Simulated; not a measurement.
# BeS+ (doublet): wave-function methods side by side at distance S1–Be2 = 1.450 Å, cc-pVDZ, part 2 of 2

Gaussian basis; cc-pVDZ, core rule «outside noble gas», up to 6 orbitals frozen. The steps go on from the part before.

## (8) CCSDT(Q) on UHF

File in.yaml:

```yaml
crystal:
  periodic: [false, false, false]
  atoms:
    - {symbol: S, position_ang: [0.000000, 0.000000, 0.000000]}
    - {symbol: Be, position_ang: [0.000000, 0.000000, 1.450000]}
basis:
  gaussian: {orbitals: cc-pVDZ}
total_charge: 1
magnetization: {spin_polarized: true, initial_magnetization: 1}
correlation: {method: ccsdt_q, electrons: outside_noble_gas}
```

The run is started by

```bash
$ dft run in.yaml --threads 1 --pin off --events-out ev --progress --plain --max-ram 2393MiB
```

Output, cut to the lines that bear on the results:

```text
Functional definition: HF
  name "HF"
  cite "Fock, Z. Phys. 61, 126 (1930) doi:10.1007/BF01340294"
  parent pbe
[...]
578 factors; integrals over basis functions are off by at most 1.3e-7 eV
[...]
mean field -11203.85939173 eV, -411.7342383974 hartree, gradient 2.2e-6 eV, S^2 0.756698; 8 other end points of the search recorded, 0 dependent functions left out
determinant -11203.85939173 eV, -411.7342383974 hartree, with singles and doubles -11207.55342245 eV, -411.8699915226 hartree
determinant -11202.73187552 eV, -411.6928029409 hartree, with singles and doubles -11206.56971925 eV, -411.8338410967 hartree
determinant -11200.75093633 eV, -411.6200047686 hartree, with singles and doubles -11203.80308376 eV, -411.7321691176 hartree
6 core orbitals not correlated: weight in the atoms' cores, before any rotation towards them, 1.000 or more for the frozen orbitals, at most 0.000 for the correlated occupied ones
reference -11203.85939173 eV, -411.7342383974 hartree; 4, 3 occupied and 22, 23 virtual orbitals, 578 factors
second order -3.16061566 eV of doubles, -0.00000000 eV of singles
cycle   1  -3.56463021 eV  change   -4.0e-1 eV  update   5.3e-2
[...]
cycle  18  -3.81046710 eV  change   -2.7e-7 eV  update   3.6e-7
perturbative correction -0.00647809 eV, -0.0002380654 hartree
Total energy: -11207.67633692 eV, -411.8745085459 hartree
```

Run time: 3.9 s. Hardware: 1 thread of Arm Neoverse V2, shared host.

From the report: ⟨S²⟩ of the determinant 0.757 (pure doublet: 0.75); correlation -3.8169 eV; T1 0.014; largest double amplitude 0.05.

## (9) CASSCF and MRCISD+Q, 3 electrons in 3 orbitals

File in.yaml:

```yaml
crystal:
  periodic: [false, false, false]
  atoms:
    - {symbol: S, position_ang: [0.000000, 0.000000, 0.000000]}
    - {symbol: Be, position_ang: [0.000000, 0.000000, 1.450000]}
basis:
  gaussian: {orbitals: cc-pVDZ}
total_charge: 1
magnetization: {spin_polarized: false, initial_magnetization: 1}
correlation: {method: fic_mrcisd_q, electrons: outside_noble_gas, active_space: {window: {electrons: 3, orbitals: 3}}}
```

The command is unchanged.

Output, cut to the lines that bear on the results:

```text
Functional definition: HF
  name "HF"
  cite "Fock, Z. Phys. 61, 126 (1930) doi:10.1007/BF01340294"
  parent pbe
[...]
322 factors; integrals over basis functions are off by at most 1.1e-3 eV
[...]
mean field -11203.76942871 eV, -411.7309323173 hartree, gradient 7.1e-6 eV, S^2 0.750000; 4 other end points of the search recorded, 0 dependent functions left out
reference -11203.76942871 eV, -411.7309323173 hartree; 10, 9 occupied and 22, 23 virtual orbitals, 322 factors
state -11204.05550017 eV, -411.7414452495 hartree
contracted CI cycle   1: correlation 0.00000000 eV, 0.0000000000 hartree, residual 1.40e1 eV
contracted CI cycle   2: correlation -3.26832632 eV, -0.1201087770 hartree, residual 2.30e0 eV
contracted CI cycle   3: correlation -3.37713468 eV, -0.1241074104 hartree, residual 6.31e-1 eV
[...]
contracted CI cycle   2: correlation -3.31291244 eV, -0.1217472867 hartree, residual 2.25e0 eV
contracted CI cycle   3: correlation -3.41286341 eV, -0.1254204169 hartree, residual 5.21e-1 eV
contracted CI cycle   4: correlation -3.41910068 eV, -0.1256496324 hartree, residual 1.47e-1 eV
contracted CI cycle   5: correlation -3.41970619 eV, -0.1256718844 hartree, residual 6.04e-2 eV
contracted CI cycle   6: correlation -3.41981526 eV, -0.1256758928 hartree, residual 2.70e-2 eV
contracted CI cycle   7: correlation -3.41983271 eV, -0.1256765342 hartree, residual 8.99e-3 eV
contracted CI cycle   8: correlation -3.41983452 eV, -0.1256766006 hartree, residual 2.69e-3 eV
contracted CI cycle   9: correlation -3.41983469 eV, -0.1256766069 hartree, residual 8.55e-4 eV
state -11204.01192960 eV, -411.7398440607 hartree; corrected -11207.66892424 eV, -411.8742361349 hartree
state -11204.05550017 eV, -411.7414452495 hartree; corrected -11207.67129110 eV, -411.8743231155 hartree
[...]
Total energy: -11207.67129110 eV, -411.8743231155 hartree
```

Run time: 1.1 s. Hardware: 1 thread of Arm Neoverse V2, shared host.

From the report: 9 determinants; active occupations 1.98, 1.00, 0.02.

## (10) CASSCF and NEVPT2, 3 electrons in 3 orbitals

Edit in.yaml of step 9 so:

```diff
@@ -9,2 +9,2 @@
 magnetization: {spin_polarized: false, initial_magnetization: 1}
-correlation: {method: fic_mrcisd_q, electrons: outside_noble_gas, active_space: {window: {electrons: 3, orbitals: 3}}}
+correlation: {method: sc_nevpt2, electrons: outside_noble_gas, active_space: {window: {electrons: 3, orbitals: 3}}}
```

Same command.

Output, cut to the lines that bear on the results:

```text
Functional definition: HF
  name "HF"
  cite "Fock, Z. Phys. 61, 126 (1930) doi:10.1007/BF01340294"
  parent pbe
[...]
322 factors; integrals over basis functions are off by at most 1.1e-3 eV
[...]
mean field -11203.76942871 eV, -411.7309323173 hartree, gradient 7.1e-6 eV, S^2 0.750000; 4 other end points of the search recorded, 0 dependent functions left out
reference -11203.76942871 eV, -411.7309323173 hartree; 10, 9 occupied and 22, 23 virtual orbitals, 322 factors
state -11204.05550017 eV, -411.7414452495 hartree
state -11204.05550017 eV, -411.7414452495 hartree; corrected -11207.07317580 eV, -411.8523427835 hartree
state -11204.01192960 eV, -411.7398440607 hartree
state -11204.01192960 eV, -411.7398440607 hartree; corrected -11207.02781618 eV, -411.8506758485 hartree
state -11204.05550017 eV, -411.7414452495 hartree; corrected -11207.07317580 eV, -411.8523427835 hartree
[...]
Total energy: -11207.07317580 eV, -411.8523427835 hartree
```

Wall time 0.87 s (1 thread of Arm Neoverse V2, shared host).

From the report: 9 determinants; active occupations 1.98, 1.00, 0.02.

## (11) Full CI

Edit in.yaml of step 10 so:

```diff
@@ -9,2 +9,2 @@
 magnetization: {spin_polarized: false, initial_magnetization: 1}
-correlation: {method: sc_nevpt2, electrons: outside_noble_gas, active_space: {window: {electrons: 3, orbitals: 3}}}
+correlation: {method: fci, electrons: outside_noble_gas}
```

Same command.

Output, cut to the lines that bear on the results:

```text
Functional definition: HF
  name "HF"
  cite "Fock, Z. Phys. 61, 126 (1930) doi:10.1007/BF01340294"
  parent pbe
[...]
578 factors; integrals over basis functions are off by at most 1.3e-7 eV
[...]
mean field -11203.76949137 eV, -411.7309346201 hartree, gradient 6.3e-6 eV, S^2 0.750000; 4 other end points of the search recorded, 0 dependent functions left out
[...]
6 core orbitals not correlated: weight in the atoms' cores, before any rotation towards them, 1.000 or more for the frozen orbitals, at most 0.000 for the correlated occupied ones
reference -11203.76949137 eV, -411.7309346201 hartree; 4, 3 occupied and 22, 23 virtual orbitals, 578 factors
state -11207.67643738 eV, -411.8745122379 hartree
Total energy: -11207.67643738 eV, -411.8745122379 hartree
```

Run time: 1.7 min. Hardware: 1 thread of Arm Neoverse V2, shared host; peak memory 0.94 GiB.

From the report: 9,717,824 determinants, symmetry B2.

## (12) Natural occupations

Natural occupations of the FCI state about the gap (report; correlated orbitals 1 to 10): 1.970, 1.944, 1.941, 0.989, 0.038, 0.026, 0.019, 0.014, 0.014, 0.012. The count of effectively unpaired electrons, Σ n²(2 − n)², is 1.04; a single determinant of this spin has 1.

## (13) All levels against the top one

The yardstick is full CI for this spin, exact in this basis with these frozen cores. Rows without a time come out of other runs: HF, MP2 and CCSD of CCSD(T), CCSDT of CCSDT(Q), CASSCF and MRCISD of the multireference runs. The times of RCCSD(T), UCCSD(T) include forces.

Differences are taken before rounding.

| method | energy from the lowest ROHF (meV) | from FCI (meV) | time |
| --- | --- | --- | --- |
| ROHF | 0.0 | +3907.0 |  |
| UHF | -89.9 | +3817.1 |  |
| RMP2 | -3264.9 | +642.1 |  |
| UMP2 | -3250.5 | +656.5 |  |
| CISD | -3643.7 | +263.3 | 0.69 s |
| RCCSD | -3789.3 | +117.7 |  |
| UCCSD | -3791.9 | +115.1 |  |
| RCCSD(T) | -3883.4 | +23.6 | 1.1 s |
| UCCSD(T) | -3883.7 | +23.4 | 1.4 s |
| BCCD(T) | -3883.1 | +23.9 | 0.81 s |
| RCCSDT | -3900.1 | +6.9 |  |
| UCCSDT | -3900.4 | +6.6 |  |
| RCCSDT(Q) | -3906.4 | +0.6 | 4 s |
| UCCSDT(Q) | -3906.9 | +0.1 | 3.9 s |
| CASSCF pair | -286.1 | +3620.9 |  |
| NEVPT2 pair | -3303.7 | +603.3 | 0.87 s |
| MRCISD pair | -3673.7 | +233.3 |  |
| MRCISD+Q pair | -3901.9 | +5.1 | 1.1 s |
| FCI | -3907.0 | 0 | 1.7 min |

Among the levels timed on like hardware and quicker than the yardstick, those that no quicker one beats, quickest first: CISD (0.69 s, +263.3 meV); BCCD(T) (0.81 s, +23.9 meV); MRCISD+Q pair (1.1 s, +5.1 meV); UCCSDT(Q) (3.9 s, +0.1 meV).

## (14) Results

This closing draws on all 2 parts.

```
                         quantity                                                                             value
          FCI from the ROHF energy                                                                        -3.9070 eV
                    RMP2 from FCI                                                                        +642.1 meV
                    UMP2 from FCI                                                                        +656.5 meV
                   RCCSD from FCI                                                                        +117.7 meV
                RCCSD(T) from FCI                                                                         +23.6 meV
                UCCSD(T) from FCI                                                                         +23.4 meV
               RCCSDT(Q) from FCI                                                                          +0.6 meV
               UCCSDT(Q) from FCI                                                                          +0.1 meV
             NEVPT2 pair from FCI                                                                        +603.3 meV
           MRCISD+Q pair from FCI                                                                          +5.1 meV
levels within 1 kcal/mol (43 meV)  RCCSD(T), UCCSD(T), BCCD(T), RCCSDT, UCCSDT, RCCSDT(Q), UCCSDT(Q), MRCISD+Q pair
                    T1 diagnostic                                                                             0.017
   effectively unpaired electrons                                                                              1.04
```

RCCSD(T) misses by +23.6 meV, 0.6 % of the correlation energy. One determinant dominates. Of the multireference levels listed MRCISD+Q pair comes nearest in total energy (+5.1 meV), which doesn't show that its space is the better one. These misses are within one basis, not against nature; the frozen cores of restricted and unrestricted runs differ, which can shift their rows.

Levels on UHF freeze UHF's core orbitals, full CI those of ROHF, so the U rows can settle a little off it for that reason alone.


UCCSDT(Q) reaches 0.1 meV from the reference in 3.9 s, where FCI took 1.7 min; the quickest level in the cost chart, CISD, takes 0.69 s and misses by 263.3 meV.
